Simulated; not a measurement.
**Be: stress in a strained cell**

Aim: deform Be (zz strain of -1 %) and compute stress, forces and field gradients with LAPW, PAW and all-electron datasets made for the crystal.

Program: an electronic-structure code. Level of theory: DFT PBEsol, scalar-relativistic. These are calculated values, not measurements.

**1. The structure to begin with**

It takes space group Im-3m (No. 229, cubic). Conventional cell: a = 2.506 Å, b = 2.506 Å, c = 2.506 Å, α = 90.00°, β = 90.00°, γ = 90.00°. Be (site symmetry m-3m) has 8 Be at 2.17 Å as nearest neighbours.

As a file:

```cif
data_structure
_symmetry_space_group_name_H-M 'P 1'
_symmetry_Int_Tables_number 1
_cell_length_a 2.1705
_cell_length_b 2.1705
_cell_length_c 2.1705
_cell_angle_alpha 109.471
_cell_angle_beta 109.471
_cell_angle_gamma 109.471
_cell_volume 7.87
loop_
_atom_site_label
_atom_site_type_symbol
_atom_site_fract_x
_atom_site_fract_y
_atom_site_fract_z
_atom_site_occupancy
Be1 Be 0.00000 0.00000 0.00000 1
```

**2. The deformed structure**

Space group Im-3m before, I4/mmm after.

**3. Full-potential LAPW**

input.yaml

```yaml
crystal:
  lattice:
    - [-1.2531209513, 1.2531209513, 1.2405897418]
    - [1.2531209513, -1.2531209513, 1.2405897418]
    - [1.2531209513, 1.2531209513, -1.2405897418]
  atoms:
    - { symbol: Be, position: [0.0, 0.0, 0.0] }
kpoints:
  mp_grid: { grid: [23, 23, 23] }
  band_path:
    path:
      - [0.0, 0.0, 0.0]
      - [0.0, 0.0, 0.5]
      - [-0.5, 0.5, 0.5]
      - [0.0, 0.0, 0.0]
      - [0.495025, 0.495025, -0.495025]
      - [-0.495025, 0.504975, 0.495025]
      - [-0.5, 0.5, 0.5]
      - [0.0, 0.0, 0.5]
      - [0.25, 0.25, 0.25]
    npoints: 5
scf:
  occupations: { method: fermi_dirac, width: 0.03 }
hamiltonian:
  xc: pbesol
  pseudopotentials: { kind: all_electron, lapw: { basis_error: 0.00025 } }
output:
  forces: true
  stress: true
  eigenvalues: true
```

The run is started by

```sh
dft run input.yaml --threads 1 --pin off --max-ram 3072MiB --backend cpu --events-out ev --progress --plain --runs-dir out
```

The log of the run, cut to the lines that bear on the results:

```text
LAPW: plane waves up to 7.209 Å⁻¹, error target 2.5e-4 eV per atom; small_component_spin mean_spin; Be in spheres of 1.082 Å, 4 of its electrons in bands, Dirac shells []
[...]
Pseudopotentials: kind: all_electron
Pseudopotential: Be, LAPW, valence charge 4, Koelling and Harmon's equation, gaussian nucleus
Functional definition: PBEsol
[...]
Crystal: 1 atoms, lattice volume = 7.792 Å³
Basis set: ecut = 197.9978080080503 eV, 55 PW (Γ), exchange–correlation at level 2
Bands: 6, of which v1, the nominal top of the filled ones, is band 2 counted from 1 (1 counted from 0)
Symmetry: 16 space group operations
Space group: I4/mmm (ITA 139), of the structure as read, at distance tolerance 2.0e-5 Å
k-points: 936 of 12167
[...]
SCF iter   1: F=—  HF=-399.410354 eV  |F-HF|=—  |Δ(HF+E_count)|=         —  Δρ=3.25e-3  dr2=3.72e-4  ethr=9.26e-6  ⟨swp⟩=4.0  Hψ=53127  notcnv=0
[...]
SCF iter   4: F=-399.404829 eV  HF=-399.404829 eV  |F-HF|=6.87e-9  |Δ(HF+E_count)|=   2.97e-6  Δρ=7.45e-6  dr2=1.95e-9  ethr=1.08e-8  ⟨swp⟩=2.0  Hψ=15648  notcnv=0
[...]
NSCF: frozen V_eff on 41 k-points
SCF converged after 4 iterations
Free energy (F): -399.404829 eV
[...]
E sigma→0 (E₀):  -399.404535 eV
Entropy (-TS):   -0.000588 eV (-0.588 meV/atom)
Fermi energy:    9.617360 eV
[...]
--- Forces (eV/Å), atoms counted from 1 ---
  atom   1  Be     0.00000000     0.00000000    -0.00000000
[...]
--- Stress (GPa, compression-positive) ---
       -0.715360       0.000000       0.000000
        0.000000      -0.715360       0.000000
        0.000000       0.000000      -1.096451
  P = ⅓ Tr σ = -0.8424 GPa (-8.424 kbar)
--- Band table (eV; the first three rows and the last of 936) ---
  k-point 0: bands = ["-90.4978", "-2.6726", "29.0776", "29.0776", "29.1667", "40.1809"]
[...]
```

Run time: 13 s. Hardware: 1 thread of Intel Xeon Platinum 8488C (Sapphire Rapids), shared host; peak memory 0.4 GiB.

Read from it: pressure -0.84 GPa; no gap.

**4. Frozen-core PAW**

input.yaml

```yaml
crystal:
  lattice:
    - [-1.2531209513, 1.2531209513, 1.2405897418]
    - [1.2531209513, -1.2531209513, 1.2405897418]
    - [1.2531209513, 1.2531209513, -1.2405897418]
  atoms:
    - { symbol: Be, position: [0.0, 0.0, 0.0] }
kpoints:
  mp_grid: { grid: [23, 23, 23] }
scf:
  occupations: { method: fermi_dirac, width: 0.03 }
hamiltonian:
  xc: pbesol
  pseudopotentials: { kind: paw }
output:
  forces: true
  stress: true
  eigenvalues: true
  efg: { contact_densities: true }
  write_density: true
  write_potential: true
  elf: true
  volumetric_format: npy
```

The run is started by

```sh
dft run input.yaml --threads 1 --pin off --max-ram 3072MiB --backend cpu --events-out ev --progress --plain --runs-dir out
```

The log of the run, cut to the lines that bear on the results:

```text
[...]
Pseudopotentials: kind: paw
Pseudopotential: Be, paw, valence charge 2, recommended cutoff 420 eV (normal)
[... 1 set-up line as earlier in the session ...]
[...]
Crystal: 1 atoms, lattice volume = 7.792 Å³
Basis set: ecut = 420 eV, 141 PW (Γ), exchange–correlation on 30×30×30 points (8 copies of the dense FFT grid, shifted against one another)
Bands: 5, of which v1, the nominal top of the filled ones, is band 1 counted from 1 (0 counted from 0)
[... 2 set-up lines as earlier in the session ...]
k-points: 936 of 12167
[...]
SCF iter   1: F=—  HF=-90.251081 eV  |F-HF|=—  |Δ(HF+E_count)|=         —  Δρ=6.72e-4  dr2=1.88e-5  ethr=1.77e-3  ⟨swp⟩=4.4  Hψ=44186  notcnv=0
[...]
SCF iter   6: F=-90.251056 eV  HF=-90.251056 eV  |F-HF|=2.84e-14  |Δ(HF+E_count)|=  2.56e-13  Δρ=2.36e-9  dr2=1.23e-16  ethr=1.00e-12  ⟨swp⟩=2.0  Hψ=12405  notcnv=0
[...]
SCF converged after 6 iterations
Free energy (F): -90.251056 eV
[...]
E sigma→0 (E₀):  -90.250762 eV
Entropy (-TS):   -0.000589 eV (-0.589 meV/atom)
Fermi energy:    9.117026 eV
[...]
--- Forces (eV/Å), atoms counted from 1 ---
  atom   1  Be     0.00000000     0.00000000    -0.00000000
[...]
--- Stress (GPa, compression-positive) ---
       -0.614667       0.000000      -0.000000
        0.000000      -0.614667       0.000000
       -0.000000      -0.000000      -1.000083
  P = ⅓ Tr σ = -0.7431 GPa (-7.431 kbar)
--- PAW observables at the nuclei: V_zz in 10²¹ V/m², potentials from the cell's mean, atoms counted from 1 ---
  atom   1  Be V_zz =    -0.004342   η = 0.0000   by run symmetry: allowed
            electrostatic potential = -242.628947 V   contact ρ = 235.507852 e/Å³
--- Band table (eV; the first three rows and the last of 936) ---
  k-point 0: bands = ["-3.1733", "28.5783", "28.5783", "28.6674", "39.6290"]
[...]
```

Run time: 3.4 s. Hardware: 1 thread of Intel Xeon Platinum 8488C (Sapphire Rapids), shared host; peak memory 0.39 GiB.

Read from it: pressure -0.74 GPa; no gap.

The fields are shown in the conventional cell of this run's space group, carried over from its grid by interpolation.

Density in a lattice plane of the grid's cell (edges 2.51 and 2.48 Å, at 0.000 of the third edge), which holds Be.

Ten even steps from ' ' (0.05 e/Å³) to '@' (0.27 e/Å³):
```
..::--++##%%@@@@@@@@@@@@@@@@@@@@@@@@@@%%##++--::
--====**##%%@@@@@@@@@@@@@@@@@@@@@@@@@@%%##**====
++****##%%@@@@@@@@@@@@@@@@@@@@@@@@@@@@@@%%##****
##%%%%@@@@@@@@@@@@@@@@@@@@@@@@@@@@@@@@@@@@@@%%%%
@@@@@@@@@@@@@@@@@@@@@@@@@@@@@@@@@@@@@@@@@@@@@@@@
@@@@@@@@@@@@@@@@@@@@@@@@@@@@@@@@@@@@@@@@@@@@@@@@
@@@@@@@@@@@@@@@@@@@@@@@@@@@@@@@@@@@@@@@@@@@@@@@@
@@@@@@@@@@@@@@@@@@@@@@@@@@@@@@@@@@@@@@@@@@@@@@@@
@@@@@@@@@@@@@@@@@@@@@@@@@@@@@@@@@@@@@@@@@@@@@@@@
@@@@@@@@@@@@@@@@@@@@@@@@@@@@@@@@@@@@@@@@@@@@@@@@
@@@@@@@@@@@@@@@@@@@@@@@@@@@@@@@@@@@@@@@@@@@@@@@@
@@@@@@@@@@@@@@@@@@@@@@@@@@@@@@@@@@@@@@@@@@@@@@@@
@@@@@@@@@@@@@@@@@@@@@@@@@@@@@@@@@@@@@@@@@@@@@@@@
@@@@@@@@@@@@@@@@@@@@@@@@@@@@@@@@@@@@@@@@@@@@@@@@
@@@@@@@@@@@@@@@@@@@@@@@@@@@@@@@@@@@@@@@@@@@@@@@@
##%%%%@@@@@@@@@@@@@@@@@@@@@@@@@@@@@@@@@@@@@@%%%%
++****##%%@@@@@@@@@@@@@@@@@@@@@@@@@@@@@@%%##****
--====**##%%@@@@@@@@@@@@@@@@@@@@@@@@@@%%##**====
..::--++##%%@@@@@@@@@@@@@@@@@@@@@@@@@@%%##++--::
  ..::==**%%@@@@@@@@@@@@@@@@@@@@@@@@@@%%**==::..
```
Columns run along the first of these edges and rows up along the second, over one cell in 24 and 20 even steps from the bottom left corner. Atoms in the plane (fractional): Be at (0.00, 0.00).

ELF in the same plane.

Values, 12 rows by 12 columns:
```
0.00 0.00 0.06 0.30 0.51 0.60 0.62 0.60 0.51 0.30 0.06 0.00
0.03 0.06 0.20 0.42 0.56 0.61 0.62 0.61 0.56 0.42 0.20 0.06
0.24 0.29 0.42 0.53 0.59 0.61 0.62 0.61 0.59 0.53 0.41 0.29
0.49 0.51 0.56 0.59 0.61 0.62 0.62 0.62 0.61 0.59 0.56 0.51
0.60 0.60 0.61 0.62 0.62 0.62 0.62 0.62 0.62 0.62 0.61 0.60
0.62 0.62 0.62 0.62 0.62 0.62 0.62 0.62 0.62 0.62 0.62 0.62
0.60 0.60 0.61 0.62 0.62 0.62 0.62 0.62 0.62 0.62 0.61 0.60
0.49 0.51 0.56 0.59 0.61 0.62 0.62 0.62 0.61 0.59 0.56 0.51
0.24 0.29 0.41 0.53 0.59 0.61 0.62 0.61 0.59 0.53 0.42 0.29
0.03 0.06 0.20 0.42 0.56 0.61 0.62 0.61 0.56 0.42 0.20 0.06
0.00 0.00 0.06 0.30 0.51 0.60 0.62 0.60 0.51 0.30 0.06 0.00
0.00 0.00 0.03 0.25 0.49 0.59 0.62 0.59 0.49 0.25 0.03 0.00
```
Columns run along the first of these edges and rows up along the second, over one cell in 12 and 12 even steps from the bottom left corner. Atoms in the plane (fractional): Be at (0.00, 0.00).

Both are smooth fields of the valence electrons: close to the nuclei they are not physical.

The highest ELF values outside the cores: 0.62 between the atoms, 1.4 Å from Be; 0.62 on the Be–Be line, 1.3 Å from Be.

**5. Datasets made for this crystal**

Changes to input.yaml since step 4:

```diff
@@ -13,3 +13,3 @@
   xc: pbesol
-  pseudopotentials: { kind: paw }
+  pseudopotentials: { kind: all_electron, datasets: crystal }
 output:
@@ -19,5 +19 @@
   efg: { contact_densities: true }
-  write_density: true
-  write_potential: true
-  elf: true
-  volumetric_format: npy
```

The run is started by

```sh
dft run input.yaml --threads 1 --pin off --max-ram 3072MiB --backend cpu --events-out ev --progress --plain --runs-dir out
```

The log of the run, cut to the lines that bear on the results:

```text
[...]
[... 1 set-up line as earlier in the session ...]
Pseudopotential: Be, paw, valence charge 2, recommended cutoff 240 eV (normal), Koelling and Harmon's equation, gaussian nucleus
[... 1 set-up line as earlier in the session ...]
[...]
Crystal: 1 atoms, lattice volume = 7.792 Å³
Basis set: ecut = 240 eV, 71 PW (Γ), exchange–correlation on 24×24×24 points (8 copies of the dense FFT grid, shifted against one another)
Bands: 5, of which v1, the nominal top of the filled ones, is band 1 counted from 1 (0 counted from 0)
[... 2 set-up lines as earlier in the session ...]
k-points: 936 of 12167
[...]
SCF iter   1: F=—  HF=-399.222983 eV  |F-HF|=—  |Δ(HF+E_count)|=         —  Δρ=1.98e-2  dr2=8.26e-3  ethr=4.20e-4  ⟨swp⟩=2.9  Hψ=30031  notcnv=0
[...]
Past the cutoffs: a stress includes 0.0002 GPa for waves and charges beyond them, in addition to the slope of what the spheres take
In the spheres:  the bands' charges fall short by 2.0e-7 e at most (sound up to 1e-3)
Fermi energy:    9.617301 eV
[...]
  The terms above E_closure are by the made datasets' own strengths, without shells solved beside the bands.
--- Forces (eV/Å), atoms counted from 1 ---
  atom   1  Be    -0.00000000     0.00000000     0.00000000
[...]
--- Stress (GPa, compression-positive) ---
       -0.716886       0.000000       0.000000
        0.000000      -0.716886      -0.000000
       -0.000000      -0.000000      -1.098768
  P = ⅓ Tr σ = -0.8442 GPa (-8.442 kbar)
--- PAW observables at the nuclei: V_zz in 10²¹ V/m², potentials from the cell's mean, atoms counted from 1 ---
  atom   1  Be V_zz =    -0.004449   η = 0.0000   by run symmetry: allowed
            electrostatic potential = -241.893292 V   contact ρ = 235.539778 e/Å³
--- Band table (eV; the first three rows and the last of 936) ---
  k-point 0: bands = ["-2.6726", "29.0775", "29.0775"]
[...]
```

Wall time 8 s (1 thread of Intel Xeon Platinum 8488C (Sapphire Rapids), shared host); peak memory 0.4 GiB.

This run gives: pressure -0.84 GPa; no gap.

**6. Side by side**

Stress (GPa, compression positive):

```
          method     xx     yy     zz    yz    xz    xy
            LAPW  -0.72  -0.72  -1.10  0.00  0.00  0.00
             PAW  -0.61  -0.61  -1.00  0.00  0.00  0.00
crystal datasets  -0.72  -0.72  -1.10  0.00  0.00  0.00
```

| method | pressure (GPa) | Vzz Be (10²¹ V/m²) | SCF cycles, all passes |
| --- | --- | --- | --- |
| LAPW | -0.84 | – | 4 |
| PAW | -0.74 | 0.00 | 6 |
| crystal datasets | -0.84 | 0.00 | 5 |

**7. Outcome**

| quantity | value |
| --- | --- |
| pressure | LAPW -0.84, PAW -0.74, crystal datasets -0.84 GPa |
| largest shear or deviatoric stress (LAPW) | 0.25 GPa |

**Reading.** The largest part of the stress beyond the pressure is 0.25 GPa in size, in the zz component. No run of the undeformed cell stands beside it, so the pressure holds what the given cell had before the change. PAW: stress within 0.10 GPa of LAPW. Crystal datasets: stress within 0.01 GPa of LAPW.
